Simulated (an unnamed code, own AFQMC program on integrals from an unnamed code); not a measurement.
**SiGeS (triplet): AFQMC on the coupled-cluster ladder at angle Ge1–Si2–S3 = 160.0°, cc-pVDZ**

Aim: compute SiGeS (triplet) with auxiliary-field quantum Monte Carlo on the same integrals as coupled cluster, and set the energies side by side.

Computed with the unnamed code, Gaussian basis, and an in-house AFQMC program on its integrals; all values are calculated. Level: cc-pVDZ, frozen cores.

To be run: PBE (unrestricted); r2SCAN (unrestricted); PBE0 (unrestricted); B3LYP (unrestricted); wB97M-V (unrestricted); B2PLYP (unrestricted); CCSD(T) on UHF; CCSDT(Q) on UHF; Phaseless AFQMC, CISD trial on UHF.

## Step 1: The system

The geometry derives from a PBE0/def2-TZVP stationary point (not a proven minimum). One angle is set to the value named; bond lengths are kept. No spin-orbit coupling is included. The filled d shell of Ge may be among the frozen orbitals whatever the setting's name suggests.

3 atoms, charge 0, spin multiplicity 3.

Atoms are counted from 1 here; the program's logs count them from 0.

Bond lengths: Ge1–Si2 2.313 Å, Si2–S3 1.935 Å. Angles: Ge1–Si2–S3 160.0°.

## Step 2: PBE (unrestricted)

in.yaml

```yaml
crystal:
  periodic: [false, false, false]
  atoms:
    - {symbol: Ge, position_ang: [0.155751, 0.000000, 2.153709]}
    - {symbol: Si, position_ang: [-0.245880, 0.000000, -0.124053]}
    - {symbol: S, position_ang: [0.090129, 0.000000, -2.029656]}
basis:
  gaussian: {orbitals: cc-pVDZ}
magnetization: {spin_polarized: true, initial_magnetization: 2}
hamiltonian: {xc: {name: PBE}}
output: {orbitals: {seedname: orbitals}}
```

On the command line:

```console
$ dft run in.yaml --threads 1 --pin off --events-out ev --progress --plain --max-ram 1382MiB
```

Standard output:

```text
Functional definition: PBE
  name "PBE"
  cite "Perdew, Burke & Ernzerhof, Phys. Rev. Lett. 77, 3865 (1996) doi:10.1103/PhysRevLett.77.3865"
  parent pbe
  parameter kappa = 0.804
  parameter beta = 0.06672455060314922
  exchange = pbe_x(kappa = kappa, mu = beta*pi^2/3)
  correlation = pbe_c(beta = beta)
706 factors; integrals over basis functions are off by at most 8.0e-4 eV
mean field evaluation 1: about -75210.7179 eV, gradient 1.6e1 eV
mean field evaluation 2: about -75155.1562 eV, gradient 7.4e1 eV
mean field evaluation 4: about -75212.2856 eV, gradient 7.0e0 eV
mean field evaluation 8: about -75212.6763 eV, gradient 2.8e-1 eV
mean field evaluation 16: about -75212.6771 eV, gradient 2.9e-5 eV
mean field -75212.67705179 eV, -2764.0149006696 hartree, gradient 2.9e-5 eV, S^2 2.003263; 0 other end points of the search recorded, 0 dependent functions left out
reference -75212.67708149 eV, -2764.0149017612 hartree; 32, 30 occupied and 31, 33 virtual orbitals, 706 factors
Total energy: -75212.67708149 eV, -2764.0149017612 hartree
```

It took 1.1 s on 1 thread of AMD EPYC 9R45 (Zen 5), shared host.

From the report: ⟨S²⟩ of the determinant 2.003 (pure triplet: 2.00).

## Step 3: r2SCAN (unrestricted)

in.yaml, as its differences from that of step 2:

```diff
@@ -9,3 +9,2 @@
 magnetization: {spin_polarized: true, initial_magnetization: 2}
-hamiltonian: {xc: {name: PBE}}
-output: {orbitals: {seedname: orbitals}}
+hamiltonian: {xc: {name: r2SCAN}}
```

Launched as before.

Standard output:

```text
Functional definition: r2SCAN
  name "r2SCAN"
  cite "Furness, Kaplan, Ning, Perdew & Sun, J. Phys. Chem. Lett. 11, 8208 (2020) doi:10.1021/acs.jpclett.0c02405"
  cite "Furness, Kaplan, Ning, Perdew & Sun, J. Phys. Chem. Lett. 11, 9248 (2020) doi:10.1021/acs.jpclett.0c03077"
  parent r2scan
  parameter k0 = 0.174
  parameter k1 = 0.065
  parameter a1 = 4.9479
  exchange = r2scan_x(k0 = k0, k1 = k1, a1 = a1)
  correlation = r2scan_c
706 factors; integrals over basis functions are off by at most 8.0e-4 eV
mean field evaluation 1: about -75226.4595 eV, gradient 1.4e1 eV
mean field evaluation 2: about -75195.2862 eV, gradient 6.1e1 eV
mean field evaluation 4: about -75227.8056 eV, gradient 4.6e0 eV
mean field evaluation 8: about -75227.9611 eV, gradient 3.9e-1 eV
mean field evaluation 16: about -75227.9627 eV, gradient 6.1e-4 eV
mean field -75227.96266184 eV, -2764.5766364782 hartree, gradient 9.3e-6 eV, S^2 2.009427; 0 other end points of the search recorded, 0 dependent functions left out
reference -75227.96267128 eV, -2764.5766368251 hartree; 32, 30 occupied and 31, 33 virtual orbitals, 706 factors
Total energy: -75227.96267128 eV, -2764.5766368251 hartree
```

It took 2.5 s on 1 thread of AMD EPYC 9R45 (Zen 5), shared host.

From the report: ⟨S²⟩ of the determinant 2.009 (pure triplet: 2.00).

## Step 4: PBE0 (unrestricted)

in.yaml, as its differences from that of step 3:

```diff
@@ -9,2 +9,3 @@
 magnetization: {spin_polarized: true, initial_magnetization: 2}
-hamiltonian: {xc: {name: r2SCAN}}
+hamiltonian: {xc: {name: PBE0}}
+output: {orbitals: {seedname: orbitals}}
```

Same command.

Standard output:

```text
Functional definition: PBE0
  name "PBE0"
  cite "Adamo & Barone, J. Chem. Phys. 110, 6158 (1999) doi:10.1063/1.478522"
  cite "Perdew, Burke & Ernzerhof, Phys. Rev. Lett. 77, 3865 (1996) doi:10.1103/PhysRevLett.77.3865"
  parent pbe
  parameter a = 0.25
  parameter kappa = 0.804
  parameter beta = 0.06672455060314922
  exchange = (1 - a)*pbe_x(kappa = kappa, mu = beta*pi^2/3) + a*exact_x
  correlation = pbe_c(beta = beta)
706 factors; integrals over basis functions are off by at most 8.0e-4 eV
mean field evaluation 1: about -75213.8032 eV, gradient 1.4e1 eV
mean field evaluation 2: about -75199.7128 eV, gradient 4.4e1 eV
mean field evaluation 4: about -75215.3386 eV, gradient 3.0e0 eV
mean field evaluation 8: about -75215.4716 eV, gradient 1.5e-1 eV
mean field evaluation 16: about -75215.4718 eV, gradient 2.5e-4 eV
mean field -75215.47182616 eV, -2764.1176067335 hartree, gradient 7.8e-5 eV, S^2 2.007259; 0 other end points of the search recorded, 0 dependent functions left out
reference -75215.47184847 eV, -2764.1176075532 hartree; 32, 30 occupied and 31, 33 virtual orbitals, 706 factors
Total energy: -75215.47184847 eV, -2764.1176075532 hartree
```

It took 1.7 s on 1 thread of AMD EPYC 9R45 (Zen 5), shared host.

From the report: ⟨S²⟩ of the determinant 2.007 (pure triplet: 2.00).

## Step 5: B3LYP (unrestricted)

in.yaml, as its differences from that of step 4:

```diff
@@ -9,3 +9,2 @@
 magnetization: {spin_polarized: true, initial_magnetization: 2}
-hamiltonian: {xc: {name: PBE0}}
-output: {orbitals: {seedname: orbitals}}
+hamiltonian: {xc: {name: B3LYP}}
```

Launched as before.

Standard output:

```text
Functional definition: B3LYP
  name "B3LYP"
  cite "Stephens, Devlin, Chabalowski & Frisch, J. Phys. Chem. 98, 11623 (1994) doi:10.1021/j100096a001"
  cite "Becke, Phys. Rev. A 38, 3098 (1988) doi:10.1103/PhysRevA.38.3098"
  cite "Lee, Yang & Parr, Phys. Rev. B 37, 785 (1988) doi:10.1103/PhysRevB.37.785"
  cite "Vosko, Wilk & Nusair, Can. J. Phys. 58, 1200 (1980) doi:10.1139/p80-159"
  parameter a0 = 0.2
  parameter ax = 0.72
  parameter ac = 0.81
  exchange = (1 - a0 - ax)*slater_x + ax*b88_x + a0*exact_x
  correlation = (1 - ac)*vwn_rpa_c + ac*lyp_c
706 factors; integrals over basis functions are off by at most 8.0e-4 eV
mean field evaluation 1: about -75229.9513 eV, gradient 1.5e1 eV
mean field evaluation 2: about -75205.2052 eV, gradient 5.6e1 eV
mean field evaluation 4: about -75231.6574 eV, gradient 2.7e0 eV
mean field evaluation 8: about -75231.7645 eV, gradient 1.5e-1 eV
mean field evaluation 16: about -75231.7648 eV, gradient 1.6e-4 eV
mean field -75231.76480181 eV, -2764.7163625449 hartree, gradient 5.9e-5 eV, S^2 2.005409; 0 other end points of the search recorded, 0 dependent functions left out
reference -75231.76500882 eV, -2764.7163701524 hartree; 32, 30 occupied and 31, 33 virtual orbitals, 706 factors
Total energy: -75231.76500882 eV, -2764.7163701524 hartree
```

It took 1.7 s on 1 thread of AMD EPYC 9R45 (Zen 5), shared host.

From the report: ⟨S²⟩ of the determinant 2.005 (pure triplet: 2.00).

## Step 6: wB97M-V (unrestricted)

in.yaml, as its differences from that of step 5:

```diff
@@ -9,2 +9,3 @@
 magnetization: {spin_polarized: true, initial_magnetization: 2}
-hamiltonian: {xc: {name: B3LYP}}
+hamiltonian: {xc: {name: wB97M-V}}
+output: {orbitals: {seedname: orbitals}}
```

The command is unchanged.

Standard output:

```text
Functional definition: wB97M-V
  name "wB97M-V"
  cite "Mardirossian & Head-Gordon, J. Chem. Phys. 144, 214110 (2016) doi:10.1063/1.4952647"
  cite "Becke, J. Chem. Phys. 107, 8554 (1997) doi:10.1063/1.475007"
  cite "Vydrov & Van Voorhis, J. Chem. Phys. 133, 244103 (2010) doi:10.1063/1.3521275"
  # Of w^i u^j: cxij and so on, Table III.
  parameter omega = 0.3/bohr
  parameter cx = 0.15
  parameter cx01 = 1.007
  parameter cx10 = 0.259
  parameter css00 = 0.443
  parameter css04 = -1.437
  parameter css10 = -4.535
  parameter css20 = -3.390
  parameter css43 = 4.278
  parameter cos00 = 1.000
  parameter cos10 = 1.358
  parameter cos20 = 2.924
  parameter cos21 = -8.812
  parameter cos60 = -1.390
  parameter cos61 = 9.142
  parameter b = 6.0
  parameter c = 0.01
  gx(w, u) = 1 - cx + cx01*u + cx10*w
  gss(w, u) = css00 + css04*u^4 + css10*w + css20*w^2 + css43*w^4*u^3
  gos(w, u) = cos00 + cos10*w + (cos20 + cos21*u)*w^2 + (cos60 + cos61*u)*w^6
  exchange = spin_sum(e_x_unif_sr(omega)*gx(b97_w, b97_u_x)) + cx*exact_x_sr(omega) + exact_x_lr(omega)
  correlation = spin_sum(e_c_pw_mod_same_spin*gss(b97_w, b97_u_same))
      + integral(e_c_pw_mod_opposite_spin*gos(b97_w_opposite, b97_u_opposite)) + vv10(b, c)
706 factors; integrals over basis functions are off by at most 8.0e-4 eV
195 factors; integrals over basis functions are off by at most 7.7e-6 eV
mean field evaluation 1: about -75223.7784 eV, gradient 1.4e1 eV
mean field evaluation 2: about -75223.3169 eV, gradient 1.7e1 eV
mean field evaluation 4: about -75225.4543 eV, gradient 7.5e-1 eV
mean field evaluation 8: about -75225.5051 eV, gradient 5.8e-2 eV
mean field evaluation 16: about -75225.5053 eV, gradient 8.2e-4 eV
mean field -75225.50531347 eV, -2764.4863305912 hartree, gradient 3.8e-5 eV, S^2 2.009215; 0 other end points of the search recorded, 0 dependent functions left out
reference -75225.50534492 eV, -2764.4863317470 hartree; 32, 30 occupied and 31, 33 virtual orbitals, 706 factors
Total energy: -75225.50534492 eV, -2764.4863317470 hartree
```

Run time: 7 s. Hardware: 1 thread of AMD EPYC 9R45 (Zen 5), shared host; peak memory 0.31 GiB.

From the report: ⟨S²⟩ of the determinant 2.009 (pure triplet: 2.00).

## Step 7: B2PLYP (unrestricted)

in.yaml, as its differences from that of step 6:

```diff
@@ -9,3 +9,3 @@
 magnetization: {spin_polarized: true, initial_magnetization: 2}
-hamiltonian: {xc: {name: wB97M-V}}
-output: {orbitals: {seedname: orbitals}}
+hamiltonian: {xc: {name: B2PLYP}}
+correlation: {electrons: outside_noble_gas}
```

The command is unchanged.

Standard output:

```text
Functional definition: B2PLYP
  name "B2PLYP"
  cite "Grimme, J. Chem. Phys. 124, 034108 (2006) doi:10.1063/1.2148954"
  cite "Becke, Phys. Rev. A 38, 3098 (1988) doi:10.1103/PhysRevA.38.3098"
  cite "Lee, Yang & Parr, Phys. Rev. B 37, 785 (1988) doi:10.1103/PhysRevB.37.785"
  parameter a = 0.53
  parameter c = 0.27
  exchange = (1 - a)*b88_x + a*exact_x
  correlation = (1 - c)*lyp_c + c*(mp2_os + mp2_ss)
706 factors; integrals over basis functions are off by at most 8.0e-4 eV
mean field evaluation 1: about -75206.8949 eV, gradient 1.3e1 eV
mean field evaluation 2: about -75207.0267 eV, gradient 1.3e1 eV
mean field evaluation 4: about -75208.5412 eV, gradient 1.7e0 eV
mean field evaluation 8: about -75208.5842 eV, gradient 1.1e-1 eV
mean field evaluation 16: about -75208.5847 eV, gradient 1.5e-3 eV
mean field -75208.58466421 eV, -2763.8645082001 hartree, gradient 7.5e-6 eV, S^2 2.014018; 0 other end points of the search recorded, 0 dependent functions left out
24 core orbitals not correlated: weight in the atoms' cores, before any rotation towards them, 0.999 or more for the frozen orbitals, at most 0.000 for the correlated occupied ones
reference -75208.58479572 eV, -2763.8645130331 hartree; 8, 6 occupied and 31, 33 virtual orbitals, 706 factors
second order -9.39509636 eV of doubles, -0.00000000 eV of singles
Total energy: -75211.12147174 eV, -2763.9577341574 hartree
```

Run time: 2.1 s. Hardware: 1 thread of AMD EPYC 9R45 (Zen 5), shared host.

From the report: ⟨S²⟩ of the determinant 2.014 (pure triplet: 2.00).

(Part 1 of 2 ends here.)
